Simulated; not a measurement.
# Ge: symmetry broken, then relaxed, part 2 of 4

This session takes Ge and sets out to break the symmetry and see whether a relaxation comes back and disturb the structure and relax it again.

DFT PBEsol, scalar-relativistic, plane waves, PAW. The steps go on from the part before.

**5. Relaxation of the disturbed structure**

File input.yaml:

```yaml
crystal:
  lattice:
    - [0.0, 0.0, -2.7935983145]
    - [-2.5637634424, 2.5621121165, 1.3967991573]
    - [5.1275268848, 5.124224233, 0.0]
  atoms:
    - { symbol: Ge, position: [0.3753048063, 0.2145622129, 0.135777704] }
    - { symbol: Ge, position: [0.6254027725, 0.2854377871, 0.614222296] }
    - { symbol: Ge, position: [0.1872605674, 0.7227913673, 0.3872765635] }
    - { symbol: Ge, position: [0.8120318538, 0.7772086327, 0.8627234365] }
basis:
  ecutwfc: 420
kpoints:
  mp_grid: { grid: [14, 14, 6] }
hamiltonian:
  xc: pbesol
scf:
  occupations: { method: gaussian, width: 0.15 }
output:
  forces: true
  stress: true
  eigenvalues: true
relax:
  adjacent_minimum: "off"
  f_tol: 0.01
  max_steps: 80
  cell: { stress_tol: 0.1 }
```

Launch:

```
dft run input.yaml --threads 2 --pin off --max-ram 5120MiB --backend cpu --events-out ev --progress --plain --runs-dir out
```

What it wrote:

```text
Warning: RAYON_NUM_THREADS=2 ignored (pool sized by the plan → 2); use --threads N
Engine: dft, x86_64-unknown-linux-gnu
Pseudopotentials: kind: paw
Pseudopotential: Ge, paw, valence charge 14, recommended cutoff 420 eV (normal), Ge.paw
Functional definition: PBEsol
  exchange = pbesol_x
  correlation = pbesol_c
Crystal: 4 atoms, lattice volume = 73.401 Å³
Basis set: ecut = 420 eV, 1445 PW (Γ), exchange–correlation on 40×54×100 points (8 copies of the dense FFT grid, shifted against one another)
Bands: 34, of which v1, the nominal top of the filled ones, is band 28 counted from 1 (27 counted from 0)
Symmetry: 1 space group operations
Space group: P1 (ITA 1), of the structure as read, at distance tolerance 4.2e-5 Å
k-points: 592 of 1176 (time reversal used)
Non-local potential: Ge, projectors of the file, l = 0: 2, l = 1: 2, l = 2: 3, l = 3: 1
PAW form: soft (Blöchl's): semilocal exchange-correlation on the pseudo side does not see the compensation charge
PAW frozen core: Ge, regenerated for the run's functional, and the local potential with it (the file was generated under x = pbe(κ = 0.804, μ = 0.2195149727645171), c = pbe(β = 0.06672455060314922))
PAW one-centre angular grid: Ge, 590 points (default); XC on 64 Gauss nodes
Initial density: superposition of atomic densities (neutral atoms: chi_scale 0, normalization atom), corrected by the library's trained network
Initial wavefunctions: pseudopotential atomic-orbital guess
Functional: x = pbesol(κ = 0.804, μ = 0.12345679012345678), c = pbesol(β = 0.046)
SCF iter   1: F=—  HF=-17013.019428 eV  |F-HF|=—  |Δ(HF+E_count)|=         —  Δρ=2.17e-3  dr2=2.33e-3  ethr=1.77e-3  ⟨swp⟩=5.4  Hψ=74267  notcnv=0
preconditioner: auto → Kerker (q_TF=auto, 2.608 Å⁻¹)  [metal: Δε(μ)=0.001 eV  Ē_g=22.583 eV  σ=0.150 eV  W_gap=0.00  n_scr=28 (ndim 8)  ℏωp=32.4 eV  f_vac=0.000  D(μ)=1.57/eV (n_scr^D=10)]
SCF iter   2: F=—  HF=-17013.016719 eV  |F-HF|=—  |Δ(HF+E_count)|=   2.71e-3  Δρ=1.06e-3  dr2=6.84e-4  ethr=4.15e-6  ⟨swp⟩=2.0  Hψ=37460  notcnv=0
SCF iter   3: F=—  HF=-17013.016705 eV  |F-HF|=—  |Δ(HF+E_count)|=   1.34e-5  Δρ=5.71e-4  dr2=2.34e-4  ethr=1.22e-6  ⟨swp⟩=1.0  Hψ=19501  notcnv=0
SCF iter   4: F=—  HF=-17013.016682 eV  |F-HF|=—  |Δ(HF+E_count)|=   2.31e-5  Δρ=8.82e-5  dr2=6.34e-6  ethr=4.17e-7  ⟨swp⟩=2.0  Hψ=23060  notcnv=0
SCF iter   5: F=—  HF=-17013.016694 eV  |F-HF|=—  |Δ(HF+E_count)|=   1.22e-5  Δρ=4.21e-5  dr2=1.04e-6  ethr=1.13e-8  ⟨swp⟩=2.0  Hψ=36105  notcnv=0
SCF iter   6: F=—  HF=-17013.016693 eV  |F-HF|=—  |Δ(HF+E_count)|=   1.21e-6  Δρ=1.13e-5  dr2=1.01e-7  ethr=1.85e-9  ⟨swp⟩=2.0  Hψ=36125  notcnv=0
SCF iter   7: F=-17013.016693 eV  HF=-17013.016693 eV  |F-HF|=4.98e-9  |Δ(HF+E_count)|=   1.59e-8  Δρ=3.13e-6  dr2=1.15e-8  ethr=1.79e-10  ⟨swp⟩=6.1  Hψ=69737  notcnv=0
SCF 1 converged in 7 iterations: F = -17013.016693 eV  dr2 = 1.15e-8
relax step   1: F+E_penalty+E_count = -17013.01669321 eV  Δ(F+E_penalty+E_count) = +0.000e0 eV  max|allowed force component| = 1.006e0 eV/Å  Δτ_max = 0.0000 Å  P = +2.029 GPa  Ω = 73.401 Å³  (7 SCF iters, dr2 threshold 1.00e-7 eV, accepted)
Crystal: 4 atoms, lattice volume = 72.952 Å³
Basis set: ecut = 420 eV, 1439 PW (Γ), exchange–correlation on 40×54×100 points (8 copies of the dense FFT grid, shifted against one another)
Initial density: handed on by an earlier stage of this run
Initial wavefunctions: those handed on with the density
iter 1 solved again at ethr=1.64e-4 eV; its pass at ethr=3.10e-3 eV (dr2=9.16e-2 eV) is discarded
SCF iter   1: F=—  HF=-17013.254666 eV  |F-HF|=—  |Δ(HF+E_count)|=         —  Δρ=1.00e-2  dr2=9.24e-2  ethr=1.64e-4  ⟨swp⟩=1.0  Hψ=98589  notcnv=0
preconditioner: auto → Kerker (q_TF=auto, 2.611 Å⁻¹)  [metal: Δε(μ)=0.001 eV  Ē_g=22.662 eV  σ=0.150 eV  W_gap=0.01  n_scr=28 (ndim 8)  ℏωp=32.5 eV  f_vac=0.000  D(μ)=1.51/eV (n_scr^D=6)]
SCF iter   2: F=—  HF=-17013.247364 eV  |F-HF|=—  |Δ(HF+E_count)|=   7.30e-3  Δρ=5.98e-3  dr2=3.92e-2  ethr=1.64e-4  ⟨swp⟩=1.0  Hψ=20128  notcnv=0
SCF iter   3: F=—  HF=-17013.241528 eV  |F-HF|=—  |Δ(HF+E_count)|=   5.84e-3  Δρ=8.65e-4  dr2=6.04e-4  ethr=6.99e-5  ⟨swp⟩=1.9  Hψ=21308  notcnv=0
SCF iter   4: F=—  HF=-17013.241378 eV  |F-HF|=—  |Δ(HF+E_count)|=   1.50e-4  Δρ=4.37e-4  dr2=1.16e-4  ethr=1.08e-6  ⟨swp⟩=2.0  Hψ=36727  notcnv=0
SCF iter   5: F=—  HF=-17013.241373 eV  |F-HF|=—  |Δ(HF+E_count)|=   5.34e-6  Δρ=1.23e-4  dr2=2.60e-5  ethr=2.08e-7  ⟨swp⟩=2.1  Hψ=36781  notcnv=0
SCF iter   6: F=—  HF=-17013.241368 eV  |F-HF|=—  |Δ(HF+E_count)|=   4.40e-6  Δρ=2.72e-5  dr2=1.21e-6  ethr=4.65e-8  ⟨swp⟩=2.0  Hψ=22678  notcnv=0
SCF iter   7: F=-17013.241368 eV  HF=-17013.241368 eV  |F-HF|=4.17e-8  |Δ(HF+E_count)|=   1.66e-7  Δρ=6.57e-6  dr2=4.95e-8  ethr=7.14e-10  ⟨swp⟩=5.1  Hψ=75498  notcnv=0
SCF 2 converged in 7 iterations: F = -17013.241368 eV  dr2 = 4.95e-8
relax step   2: F+E_penalty+E_count = -17013.24136813 eV  Δ(F+E_penalty+E_count) = -2.247e-1 eV  max|allowed force component| = 2.604e-1 eV/Å  Δτ_max = 0.1946 Å  P = +0.948 GPa  Ω = 72.952 Å³  energy of the carried Pulay correction = +9.003e-5 eV  (7 SCF iters, dr2 threshold 4.00e-7 eV, accepted)
Crystal: 4 atoms, lattice volume = 73.573 Å³
Basis set: ecut = 420 eV, 1457 PW (Γ), exchange–correlation on 40×54×100 points (8 copies of the dense FFT grid, shifted against one another)
iter 1 solved again at ethr=2.99e-5 eV; its pass at ethr=3.10e-3 eV (dr2=1.68e-2 eV) is discarded
SCF iter   1: F=—  HF=-17013.318804 eV  |F-HF|=—  |Δ(HF+E_count)|=         —  Δρ=7.62e-3  dr2=1.67e-2  ethr=2.99e-5  ⟨swp⟩=1.2  Hψ=101873  notcnv=0
preconditioner: auto → Kerker (q_TF=auto, 2.607 Å⁻¹)  [metal: Δε(μ)=0.004 eV  Ē_g=22.661 eV  σ=0.150 eV  W_gap=0.01  n_scr=26 (ndim 8)  ℏωp=32.4 eV  f_vac=0.000  D(μ)=1.68/eV (n_scr^D=10)]
SCF iter   2: F=—  HF=-17013.317614 eV  |F-HF|=—  |Δ(HF+E_count)|=   1.19e-3  Δρ=4.40e-3  dr2=6.59e-3  ethr=2.99e-5  ⟨swp⟩=1.0  Hψ=20128  notcnv=0
SCF iter   3: F=—  HF=-17013.316951 eV  |F-HF|=—  |Δ(HF+E_count)|=   6.63e-4  Δρ=4.60e-4  dr2=1.14e-4  ethr=1.18e-5  ⟨swp⟩=1.0  Hψ=20128  notcnv=0
SCF iter   4: F=—  HF=-17013.316918 eV  |F-HF|=—  |Δ(HF+E_count)|=   3.33e-5  Δρ=2.31e-4  dr2=2.45e-5  ethr=2.04e-7  ⟨swp⟩=2.0  Hψ=36753  notcnv=0
SCF iter   5: F=—  HF=-17013.316906 eV  |F-HF|=—  |Δ(HF+E_count)|=   1.18e-5  Δρ=6.72e-5  dr2=4.04e-6  ethr=4.38e-8  ⟨swp⟩=2.0  Hψ=32653  notcnv=0
SCF iter   6: F=-17013.316906 eV  HF=-17013.316906 eV  |F-HF|=1.13e-7  |Δ(HF+E_count)|=   4.81e-7  Δρ=1.44e-5  dr2=2.01e-7  ethr=7.14e-10  ⟨swp⟩=3.0  Hψ=79512  notcnv=0
SCF 3 converged in 6 iterations: F = -17013.316906 eV  dr2 = 2.01e-7
relax step   3: F+E_penalty+E_count = -17013.31690556 eV  Δ(F+E_penalty+E_count) = -7.554e-2 eV  max|allowed force component| = 1.088e-1 eV/Å  Δτ_max = 0.2000 Å  P = -0.086 GPa  Ω = 73.573 Å³  energy of the carried Pulay correction = -3.448e-5 eV  (6 SCF iters, dr2 threshold 4.00e-7 eV, accepted)
Crystal: 4 atoms, lattice volume = 73.435 Å³
Basis set: ecut = 420 eV, 1459 PW (Γ), exchange–correlation on 40×54×100 points (8 copies of the dense FFT grid, shifted against one another)
iter 1 solved again at ethr=7.19e-6 eV; its pass at ethr=3.10e-3 eV (dr2=4.03e-3 eV) is discarded
SCF iter   1: F=—  HF=-17013.329270 eV  |F-HF|=—  |Δ(HF+E_count)|=         —  Δρ=3.82e-3  dr2=4.00e-3  ethr=7.19e-6  ⟨swp⟩=2.2  Hψ=99820  notcnv=0
preconditioner: auto → Kerker (q_TF=auto, 2.608 Å⁻¹)  [metal: Δε(μ)=0.002 eV  Ē_g=22.671 eV  σ=0.150 eV  W_gap=0.01  n_scr=26 (ndim 8)  ℏωp=32.4 eV  f_vac=0.000  D(μ)=1.76/eV (n_scr^D=10)]
SCF iter   2: F=—  HF=-17013.328997 eV  |F-HF|=—  |Δ(HF+E_count)|=   2.73e-4  Δρ=2.18e-3  dr2=1.56e-3  ethr=7.13e-6  ⟨swp⟩=1.0  Hψ=20128  notcnv=0
SCF iter   3: F=—  HF=-17013.328844 eV  |F-HF|=—  |Δ(HF+E_count)|=   1.53e-4  Δρ=2.34e-4  dr2=2.96e-5  ethr=2.79e-6  ⟨swp⟩=1.0  Hψ=20128  notcnv=0
SCF iter   4: F=—  HF=-17013.328831 eV  |F-HF|=—  |Δ(HF+E_count)|=   1.31e-5  Δρ=9.83e-5  dr2=5.42e-6  ethr=5.28e-8  ⟨swp⟩=2.0  Hψ=36760  notcnv=0
SCF iter   5: F=—  HF=-17013.328826 eV  |F-HF|=—  |Δ(HF+E_count)|=   5.10e-6  Δρ=3.47e-5  dr2=1.25e-6  ethr=9.68e-9  ⟨swp⟩=2.0  Hψ=36726  notcnv=0
SCF iter   6: F=-17013.328826 eV  HF=-17013.328826 eV  |F-HF|=4.35e-8  |Δ(HF+E_count)|=   1.79e-8  Δρ=8.13e-6  dr2=5.75e-8  ethr=7.14e-10  ⟨swp⟩=5.0  Hψ=74928  notcnv=0
SCF 4 converged in 6 iterations: F = -17013.328826 eV  dr2 = 5.75e-8
relax step   4: F+E_penalty+E_count = -17013.32882584 eV  Δ(F+E_penalty+E_count) = -1.192e-2 eV  max|allowed force component| = 1.995e-2 eV/Å  Δτ_max = 0.1029 Å  P = -0.026 GPa  Ω = 73.435 Å³  energy of the carried Pulay correction = -6.941e-6 eV  (6 SCF iters, dr2 threshold 4.00e-7 eV, accepted)
Crystal: 4 atoms, lattice volume = 73.314 Å³
iter 1 solved again at ethr=2.28e-6 eV; its pass at ethr=3.10e-3 eV (dr2=1.28e-3 eV) is discarded
SCF iter   1: F=—  HF=-17013.329564 eV  |F-HF|=—  |Δ(HF+E_count)|=         —  Δρ=2.44e-3  dr2=1.25e-3  ethr=2.28e-6  ⟨swp⟩=2.0  Hψ=99921  notcnv=0
preconditioner: auto → Kerker (q_TF=auto, 2.609 Å⁻¹)  [metal: Δε(μ)=0.005 eV  Ē_g=22.675 eV  σ=0.150 eV  W_gap=0.02  n_scr=26 (ndim 8)  ℏωp=32.5 eV  f_vac=0.000  D(μ)=1.46/eV (n_scr^D=6)]
SCF iter   2: F=—  HF=-17013.329512 eV  |F-HF|=—  |Δ(HF+E_count)|=   5.22e-5  Δρ=1.36e-3  dr2=4.63e-4  ethr=2.24e-6  ⟨swp⟩=1.0  Hψ=20128  notcnv=0
SCF iter   3: F=—  HF=-17013.329504 eV  |F-HF|=—  |Δ(HF+E_count)|=   8.47e-6  Δρ=1.26e-4  dr2=6.98e-6  ethr=8.26e-7  ⟨swp⟩=1.0  Hψ=20139  notcnv=0
SCF iter   4: F=—  HF=-17013.329527 eV  |F-HF|=—  |Δ(HF+E_count)|=   2.30e-5  Δρ=4.01e-5  dr2=6.92e-7  ethr=1.25e-8  ⟨swp⟩=2.0  Hψ=36732  notcnv=0
SCF iter   5: F=—  HF=-17013.329526 eV  |F-HF|=—  |Δ(HF+E_count)|=   9.80e-7  Δρ=1.26e-5  dr2=9.53e-8  ethr=1.24e-9  ⟨swp⟩=2.0  Hψ=36737  notcnv=0
SCF iter   6: F=-17013.329526 eV  HF=-17013.329526 eV  |F-HF|=3.58e-9  |Δ(HF+E_count)|=   7.98e-8  Δρ=2.96e-6  dr2=7.72e-9  ethr=8.41e-11  ⟨swp⟩=4.0  Hψ=60675  notcnv=0
SCF 5 converged in 6 iterations: F = -17013.329526 eV  dr2 = 7.72e-9
relax step   5: F+E_penalty+E_count = -17013.32952574 eV  Δ(F+E_penalty+E_count) = -6.999e-4 eV  max|allowed force component| = 5.935e-3 eV/Å  Δτ_max = 0.0610 Å  P = +0.098 GPa  Ω = 73.314 Å³  energy of the carried Pulay correction = +1.739e-5 eV  (6 SCF iters, dr2 threshold 4.71e-8 eV, accepted)
Crystal: 4 atoms, lattice volume = 73.403 Å³
Basis set: ecut = 420 eV, 1455 PW (Γ), exchange–correlation on 40×54×100 points (8 copies of the dense FFT grid, shifted against one another)
iter 1 solved again at ethr=5.40e-7 eV; its pass at ethr=3.10e-3 eV (dr2=3.03e-4 eV) is discarded
SCF iter   1: F=—  HF=-17013.329694 eV  |F-HF|=—  |Δ(HF+E_count)|=         —  Δρ=1.21e-3  dr2=3.06e-4  ethr=5.40e-7  ⟨swp⟩=2.7  Hψ=96903  notcnv=0
preconditioner: auto → Kerker (q_TF=auto, 2.608 Å⁻¹)  [metal: Δε(μ)=0.004 eV  Ē_g=22.671 eV  σ=0.150 eV  W_gap=0.02  n_scr=26 (ndim 8)  ℏωp=32.4 eV  f_vac=0.000  D(μ)=1.64/eV (n_scr^D=10)]
SCF iter   2: F=—  HF=-17013.329681 eV  |F-HF|=—  |Δ(HF+E_count)|=   1.35e-5  Δρ=6.71e-4  dr2=1.12e-4  ethr=5.40e-7  ⟨swp⟩=1.0  Hψ=20128  notcnv=0
SCF iter   3: F=—  HF=-17013.329691 eV  |F-HF|=—  |Δ(HF+E_count)|=   1.06e-5  Δρ=6.05e-5  dr2=1.64e-6  ethr=2.01e-7  ⟨swp⟩=1.0  Hψ=20158  notcnv=0
SCF iter   4: F=—  HF=-17013.329691 eV  |F-HF|=—  |Δ(HF+E_count)|=   3.45e-7  Δρ=1.26e-5  dr2=6.01e-8  ethr=2.41e-10  ⟨swp⟩=5.1  Hψ=86614  notcnv=0
SCF iter   5: F=-17013.329691 eV  HF=-17013.329691 eV  |F-HF|=1.51e-8  |Δ(HF+E_count)|=   3.52e-8  Δρ=5.68e-6  dr2=1.77e-8  ethr=1.07e-10  ⟨swp⟩=4.0  Hψ=64802  notcnv=0
SCF 6 converged in 5 iterations: F = -17013.329691 eV  dr2 = 1.77e-8
relax step   6: F+E_penalty+E_count = -17013.32969081 eV  Δ(F+E_penalty+E_count) = -1.651e-4 eV  max|allowed force component| = 1.909e-3 eV/Å  Δτ_max = 0.0254 Å  P = +0.002 GPa  Ω = 73.403 Å³  energy of the carried Pulay correction = -4.100e-7 eV  (5 SCF iters, dr2 threshold 1.35e-7 eV, accepted)
Initial wavefunctions: pseudopotential atomic-orbital guess (no wavefunctions were taken with the density)
iter 1 solved again at ethr=3.11e-8 eV; its pass at ethr=3.10e-3 eV (dr2=1.74e-5 eV) is discarded
SCF iter   1: F=—  HF=-17013.329445 eV  |F-HF|=—  |Δ(HF+E_count)|=         —  Δρ=6.79e-4  dr2=7.06e-6  ethr=3.11e-8  ⟨swp⟩=2.8  Hψ=116405  notcnv=0
preconditioner: auto → Kerker (q_TF=auto, 2.608 Å⁻¹)  [metal: Δε(μ)=0.005 eV  Ē_g=22.671 eV  σ=0.150 eV  W_gap=0.02  n_scr=26 (ndim 8)  ℏωp=32.4 eV  f_vac=0.000  D(μ)=1.64/eV (n_scr^D=10)]
SCF iter   2: F=—  HF=-17013.329656 eV  |F-HF|=—  |Δ(HF+E_count)|=   2.11e-4  Δρ=3.45e-4  dr2=1.82e-6  ethr=1.26e-8  ⟨swp⟩=1.0  Hψ=20128  notcnv=0
SCF iter   3: F=—  HF=-17013.329726 eV  |F-HF|=—  |Δ(HF+E_count)|=   7.05e-5  Δρ=3.74e-6  dr2=3.23e-9  ethr=3.25e-9  ⟨swp⟩=1.0  Hψ=20128  notcnv=0
SCF iter   4: F=—  HF=-17013.329726 eV  |F-HF|=—  |Δ(HF+E_count)|=   5.42e-9  Δρ=6.84e-7  dr2=3.10e-10  ethr=1.00e-12  ⟨swp⟩=4.5  Hψ=73475  notcnv=0
SCF iter   5: F=-17013.329726 eV  HF=-17013.329726 eV  |F-HF|=1.46e-11  |Δ(HF+E_count)|=  1.09e-11  Δρ=3.41e-7  dr2=8.88e-11  ethr=1.00e-12  ⟨swp⟩=4.0  Hψ=58598  notcnv=0
SCF 7 converged in 5 iterations: F = -17013.329726 eV  dr2 = 8.88e-11
relax step   7: F+E_penalty+E_count = -17013.32972619 eV  Δ(F+E_penalty+E_count) = -3.539e-5 eV  max|allowed force component| = 1.903e-3 eV/Å  Δτ_max = 0.0000 Å  P = +0.003 GPa  Ω = 73.403 Å³  stress off target by 6.91e-2 GPa  SCF on the basis re-selected at this cell (its energy is not comparable with the rows above)  (5 SCF iters)
basis re-selected at this cell: Δ(F+E_penalty+E_count) = -3.539e-5 eV, ΔP = +0.000 GPa vs the last step (what re-selecting the basis moved, of the pressure what is left beyond the Pulay correction that the steps carried, after the strain that the cell walked since its last selection, with what the two solves' SCF thresholds leave and, on support functions, any second-order correction that the steps lacked; it is no measure of the basis error at this ecutwfc). This SCF's stress stands 6.91e-2 GPa from its target on what of the cell is left free (relax.cell.stress_tol is 1.00e-1 GPa) and its largest allowed force component is 1.90e-3 eV/Å (relax.f_tol is 1.00e-2 eV/Å): within both
SCF converged after 5 iterations
Free energy (F): -17013.329726 eV
Harris-Foulkes:  -17013.329726 eV  (|F-HF|=1.46e-11)
Internal energy: -17013.311261 eV  (E = F + TS)
E sigma→0 (E₀):  -17013.320494 eV
Entropy (-TS):   -0.018465 eV (-4.616 meV/atom)
Fermi energy:    11.165940 eV
--- Per-component energies (eV) ---
  E_band       = -443.495081
  E_kinetic    = 445.020860
  E_local      = -8555.353179  (includes V_loc(G=0)·N_el)
  E_nonlocal   = 1672.856308
  E_hartree    = 3746.209219
  E_xc         = -301.207196
  E_vxc        = -260.419043  (∫ρ·V_xc dr)
  E_paw        = -7908.341907  (= ΣΔE_a)
  E_vpaw       = -1238.019684  (= ΣTr[D̂ρ^β])
  E_aug_tail   = 0.001150  (compensation charges beyond the density's cutoff)
  E_ewald      = -6116.168260
  E_core_change = 3.671745  (= ΣΔE_core)
  E_smearing   = -0.018465  (= −TS)
  E_closure    = -0.000000  (closes the sum)
  Σ components = -17013.329726   (vs F -17013.329726, Δ=0.00e0)
--- Forces (eV/Å), atoms counted from 1 ---
  atom   1  Ge     0.00001665    -0.00000201     0.00190299
  atom   2  Ge     0.00000812    -0.00000886     0.00169092
  atom   3  Ge    -0.00004575    -0.00003369    -0.00182314
  atom   4  Ge     0.00002098     0.00004456    -0.00177077
  max |Σ_I F_I| component: 1.75e-9 eV/Å
--- Stress (GPa, compression-positive) ---
       -0.053557       0.002849      -0.000734
        0.002849       0.069075       0.000148
       -0.000734       0.000148      -0.007531
  P = ⅓ Tr σ = 0.0027 GPa (0.027 kbar)
--- Band table (eV; the first three rows and the last of 592) ---
  k-point 0: bands = ["-13.5501", "-13.4924", "-13.4924", "-13.4819", "-13.4702", "-13.4514", "-13.4393", "-13.4393", "-13.3792", "-13.3723", "-13.3723", "-13.3628", "-13.3466", "-13.3442", "-13.3271", "-13.3271", "-13.3012", "-13.3012", "-13.2800", "-13.2092", "-2.2036", "0.6272", "0.6273", "7.5116", "8.8797", "9.0394", "11.9485", "11.9486", "13.4178", "13.4178", "14.5272", "18.2255", "18.2260", "18.8570"]
  k-point 1: bands = ["-13.5462", "-13.4940", "-13.4880", "-13.4832", "-13.4667", "-13.4666", "-13.4546", "-13.4143", "-13.3953", "-13.3777", "-13.3611", "-13.3534", "-13.3468", "-13.3429", "-13.3311", "-13.3234", "-13.3159", "-13.2832", "-13.2825", "-13.2134", "-2.1245", "-0.2325", "1.6332", "6.6909", "9.0418", "9.5886", "11.0564", "12.5551", "12.9794", "14.3921", "14.9454", "17.9555", "18.2374", "18.3337"]
  k-point 2: bands = ["-13.5349", "-13.4944", "-13.4920", "-13.4863", "-13.4810", "-13.4628", "-13.4556", "-13.4185", "-13.3944", "-13.3765", "-13.3562", "-13.3462", "-13.3458", "-13.3395", "-13.3365", "-13.3279", "-13.3137", "-13.2896", "-13.2630", "-13.2252", "-1.8873", "-0.9401", "2.7749", "5.3704", "9.3026", "10.3132", "10.3930", "11.7933", "14.1345", "15.4706", "16.1246", "16.6998", "17.7644", "18.3599"]
  k-point 591: bands = ["-13.5118", "-13.4894", "-13.4647", "-13.4486", "-13.4448", "-13.4396", "-13.4245", "-13.4157", "-13.3979", "-13.3888", "-13.3886", "-13.3783", "-13.3208", "-13.3151", "-13.3018", "-13.2969", "-13.2941", "-13.2936", "-13.2740", "-13.2490", "2.9004", "2.9156", "4.5099", "4.7672", "8.3914", "8.8046", "9.1461", "9.3845", "9.5549", "9.8067", "13.3633", "13.7768", "14.6892", "14.9765"]
--- Relaxed structure (6 steps of the walk, 6 accepted, 1 SCFs on fresh bases) ---
  F+E_penalty+E_count = -17013.32972619 eV   max|allowed force component| = 1.903e-3 eV/Å   (the final SCF, on the basis selected at the relaxed cell)
  cell:  # Å, volume = 73.4027 Å³
    - [-3.062474236492477e-5, 4.864395801053497e-6, -2.84049435218067]
    - [-2.5178979383149147, 2.566191133380827, 1.4202146096401649]
    - [5.034984809734405, 5.131544897034739, 4.7287734348883084e-5]
  atoms:
    - { symbol: Ge, position: [0.23417581317215516, 0.2500045844570757, 0.12499913972954295] }
    - { symbol: Ge, position: [0.7340691532216386, 0.2499983713646845, 0.6249995962553124] }
    - { symbol: Ge, position: [0.26585851140600913, 0.749986447402439, 0.37500219008052543] }
    - { symbol: Ge, position: [0.7658965222001972, 0.7500105967758014, 0.8749990739346192] }
```

It took 6.7 min on 2 threads of Intel Xeon Platinum 8488C (Sapphire Rapids), shared host; peak memory 1.3 GiB.

Step by step:

| step | E - E(step 1) (eV/cell) | largest force component (eV/Å) | pressure (GPa) | volume (Å³) |
| --- | --- | --- | --- | --- |
| 1 | 0.0000 | 1.0063 | 2.03 | 73.40 |
| 2 | -0.2247 | 0.2604 | 0.95 | 72.95 |
| 3 | -0.3002 | 0.1088 | -0.09 | 73.57 |
| 4 | -0.3121 | 0.0200 | -0.03 | 73.44 |
| 5 | -0.3128 | 0.0059 | 0.10 | 73.31 |
| 6 | -0.3130 | 0.0019 | 0.00 | 73.40 |
| 7 | -0.3130 | 0.0019 | 0.00 | 73.40 |

Step 1 is the start. Step 7 repeats the geometry before it on a plane-wave basis chosen anew for that cell, so its energy need not be comparable with the rows above.

|  | before | after | change |
| --- | --- | --- | --- |
| a (Å) | 2.794 | 2.840 | +1.7 % |
| b (Å) | 3.884 | 3.866 | -0.5 % |
| c (Å) | 7.249 | 7.189 | -0.8 % |
| α (°) | 90.03 | 88.99 | -1.2 % |
| γ (°) | 111.08 | 111.56 | +0.4 % |
| volume (Å³/atom) | 18.35 | 18.35 | 0.0 % |
| shortest distance (Å) | 2.478 | 2.640 | +6.5 % |
| space group (0.01 Å) | P1 | Imma | changed |

**6. The reference cell**

Reference values: F = -8506.6633 eV; pressure 0.00 GPa; largest force 0.000 eV/Å; gap on the mesh none (metal). It was computed beforehand with the settings of the runs below.

**7. The disturbance**

All atoms moved at random, sigma 0.02 Å a component. Displacements in the unstrained cell, with the mean shift removed:

| atom | ux (Å) | uy (Å) | uz (Å) |
| --- | --- | --- | --- |
| Ge1 | -0.007 | 0.015 | 0.022 |
| Ge2 | 0.007 | -0.015 | -0.022 |

(Part 2 of 4 ends here.)
